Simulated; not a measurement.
# C₂H₇ClOSi: one molecule under many settings, part 2 of 2

Gaussian basis; the settings change from run to run. Earlier steps stand in the parts before.

## Step 9: r2SCAN/def2-SVP

Options: a point charge of 1.00 e beside it, D3(BJ) dispersion, high accuracy, the search for lower states set to light.

in.yaml

```yaml
crystal:
  periodic: [false, false, false]
  atoms:
    - {symbol: C, position_ang: [-1.540879, 0.439349, 0.063959]}
    - {symbol: Si, position_ang: [0.256019, 0.199798, -0.333940]}
    - {symbol: C, position_ang: [1.195782, -0.708020, 0.973503]}
    - {symbol: O, position_ang: [0.475290, -0.632382, -1.731583]}
    - {symbol: Cl, position_ang: [1.070309, 2.095849, -0.558495]}
    - {symbol: H, position_ang: [-1.659964, 0.999142, 0.994479]}
    - {symbol: H, position_ang: [-2.048376, 0.995126, -0.727967]}
    - {symbol: H, position_ang: [-2.036928, -0.528433, 0.176555]}
    - {symbol: H, position_ang: [1.117979, -0.195700, 1.934661]}
    - {symbol: H, position_ang: [2.251313, -0.778894, 0.704384]}
    - {symbol: H, position_ang: [0.801407, -1.721054, 1.088375]}
    - {symbol: H, position_ang: [0.195250, -0.220180, -2.549829]}
basis:
  gaussian: {orbitals: def2-SVP, point_charges: [{charge: 1.00, position_ang: [5.487, 0.277, 0.653]}]}
hamiltonian: {xc: {name: r2SCAN}, dispersion: d3bj}
accuracy: high
scf: {lower_state_search: light}
```

Launch:

```
$ dft run in.yaml --threads 4 --pin off --events-out ev --progress --plain --max-ram 10444MiB
```

What it wrote:

```text
Warning: the engine holds no damping parameters fitted to this dispersion correction and functional, so the run takes those fitted to r2scan beside the three-body term, which d3bj leaves out (hamiltonian.dispersion, under Limitations)
Functional definition: r2SCAN
  name "r2SCAN"
  cite "Furness, Kaplan, Ning, Perdew & Sun, J. Phys. Chem. Lett. 11, 8208 (2020) doi:10.1021/acs.jpclett.0c02405"
  cite "Furness, Kaplan, Ning, Perdew & Sun, J. Phys. Chem. Lett. 11, 9248 (2020) doi:10.1021/acs.jpclett.0c03077"
  parent r2scan
  parameter k0 = 0.174
  parameter k1 = 0.065
  parameter a1 = 4.9479
  exchange = r2scan_x(k0 = k0, k1 = k1, a1 = a1)
  correlation = r2scan_c
2595 factors; integrals over basis functions are off by at most 1.0e-8 eV
mean field evaluation 1: about -24612.6733 eV, gradient 7.8e1 eV
mean field evaluation 2: about -24598.7231 eV, gradient 1.1e2 eV
mean field evaluation 4: about -24625.7598 eV, gradient 4.6e0 eV
mean field evaluation 8: about -24625.8013 eV, gradient 1.1e-1 eV
mean field evaluation 16: about -24625.8013 eV, gradient 9.9e-6 eV
mean field -24625.80129326 eV, -904.9815055598 hartree, gradient 2.0e-8 eV, S^2 0.000000; 0 other end points of the search recorded, 0 dependent functions left out
reference -24625.80129404 eV, -904.9815055882 hartree; 29, 29 occupied and 84, 84 virtual orbitals, 2595 factors
Total energy: -24625.88319022 eV, -904.9845152175 hartree
```

It took 5 s on 4 threads of Arm Neoverse V2, shared host; peak memory 0.43 GiB.

## Step 10: revPBE/def2-TZVP

This run has charge -1, multiplicity 2, restricted open-shell orbitals, D3(BJ) dispersion.

in.yaml, as its differences from that of step 9:

```diff
@@ -16,5 +16,6 @@
 basis:
-  gaussian: {orbitals: def2-SVP, point_charges: [{charge: 1.00, position_ang: [5.487, 0.277, 0.653]}]}
-hamiltonian: {xc: {name: r2SCAN}, dispersion: d3bj}
-accuracy: high
-scf: {lower_state_search: light}
+  gaussian: {orbitals: def2-TZVP}
+total_charge: -1
+magnetization: {spin_polarized: false, initial_magnetization: 1}
+hamiltonian: {xc: {name: revPBE}, dispersion: d3bj}
+output: {forces: true}
```

The command is unchanged.

What it wrote:

```text
Functional definition: revPBE
  name "revPBE"
  cite "Zhang & Yang, Phys. Rev. Lett. 80, 890 (1998) doi:10.1103/PhysRevLett.80.890"
  cite "Perdew, Burke & Ernzerhof, Phys. Rev. Lett. 77, 3865 (1996) doi:10.1103/PhysRevLett.77.3865"
  parameter kappa = 1.245
  parameter beta = 0.06672455060314922
  exchange = pbe_x(kappa = kappa, mu = beta*pi^2/3)
  correlation = pbe_c(beta = beta)
1327 factors; their error is unknown
mean field evaluation 1: about -24620.4722 eV, gradient 7.8e1 eV
mean field evaluation 2: about -24593.1651 eV, gradient 1.3e2 eV
mean field evaluation 4: about -24634.0149 eV, gradient 1.1e1 eV
mean field evaluation 8: about -24634.3776 eV, gradient 7.5e-1 eV
mean field evaluation 16: about -24634.3458 eV, gradient 5.6e-3 eV
mean field evaluation 32: about -24633.7486 eV, gradient 1.0e0 eV
mean field -24634.34576772 eV, -905.2955092043 hartree, gradient 3.6e-5 eV, S^2 0.750000; 5 other end points of the search recorded, 0 dependent functions left out
the calculation of the forces begins
reference -24634.34583586 eV, -905.2955117086 hartree; 30, 29 occupied and 179, 180 virtual orbitals, 1327 factors
Total energy: -24635.03311274 eV, -905.3207686679 hartree
Atom 0 at    -1.540879     0.439349     0.063959 Å, force     0.040150     0.063431     0.129044 eV/Å
Atom 1 at     0.256019     0.199798    -0.333940 Å, force    -0.514371    -0.586988    -0.605956 eV/Å
Atom 2 at     1.195782    -0.708020     0.973503 Å, force     0.105894    -0.000472     0.013149 eV/Å
Atom 3 at     0.475290    -0.632382    -1.731583 Å, force     1.033518    -1.447776     1.282842 eV/Å
Atom 4 at     1.070309     2.095849    -0.558495 Å, force     0.397656     0.838643     0.174651 eV/Å
Atom 5 at    -1.659964     0.999142     0.994479 Å, force    -0.127218     0.338205     0.734490 eV/Å
Atom 6 at    -2.048376     0.995126    -0.727967 Å, force    -0.122899     0.175608    -0.478779 eV/Å
Atom 7 at    -2.036928    -0.528433     0.176555 Å, force    -0.107854    -0.373818     0.024195 eV/Å
Atom 8 at     1.117979    -0.195700     1.934661 Å, force    -0.071635     0.308603     0.699828 eV/Å
Atom 9 at     2.251313    -0.778894     0.704384 Å, force     0.421508    -0.029866    -0.113883 eV/Å
Atom 10 at     0.801407    -1.721054     1.088375 Å, force    -0.199462    -0.286817    -0.003052 eV/Å
Atom 11 at     0.195250    -0.220180    -2.549829 Å, force    -0.855287     1.001248    -1.856528 eV/Å
Dipole moment:     0.260631     0.226592     0.276082 e Å
```

Wall time 7 s (4 threads of Arm Neoverse V2, shared host); peak memory 0.41 GiB.

Largest force 2.276 eV/Å.

## Step 11: The runs in one table

```
              level  charge  multiplicity               geometry  functions  energy (eV)   time
        RPBE/STO-3G       0             1                relaxed         40   -24356.181  0.4 s
  B3LYP/aug-pcseg-2       0             1                relaxed        399   -24643.991   15 s
   HSE06/def2-TZVPP       0             1                 shaken        275   -24628.740    6 s
r2SCAN50/def2-TZVPD       0             1                relaxed        266   -24636.939  5.5 s
    wB97/def2-TZVPP       0             1                 shaken        275   -24637.080  2.4 s
    BLYP/def2-TZVPD       0             3                relaxed        266   -24633.322   22 s
   SPW92/cc-pVTZ-DK       0             1                relaxed        256   -24590.827  1.7 s
    r2SCAN/def2-SVP       0             1  relaxed, point charge        113   -24625.883    5 s
   revPBE/def2-TZVP      -1             2                relaxed        209   -24635.033    7 s
```

## Step 12: Summary of results

What follows sums up all 2 parts.

| quantity | value |
| --- | --- |
| runs | 9 |
| quickest | RPBE/STO-3G, 0.4 s |
| slowest | BLYP/def2-TZVPD, 22 s |
| spread of total energies, same state and geometry | 287.8 eV |

In words: BLYP/def2-TZVPD took 54 times as long as RPBE/STO-3G. The jobs differ in tasks and options as well as level. Total energies at one charge and spin differ by 288 eV between levels, so only differences within one level mean anything. Some of these runs are scalar-relativistic and others not, which shifts the totals of all-electron atoms past neon by eV; core potentials, where a basis has them, take the core out of the total altogether. At the PBE0-D4/def2-TZVP geometry and in the same state, runs without warnings or point charges leave forces up to 0.62 eV/Å (SPW92/cc-pVTZ-DK), against 18.0 eV/Å where the atoms were moved.
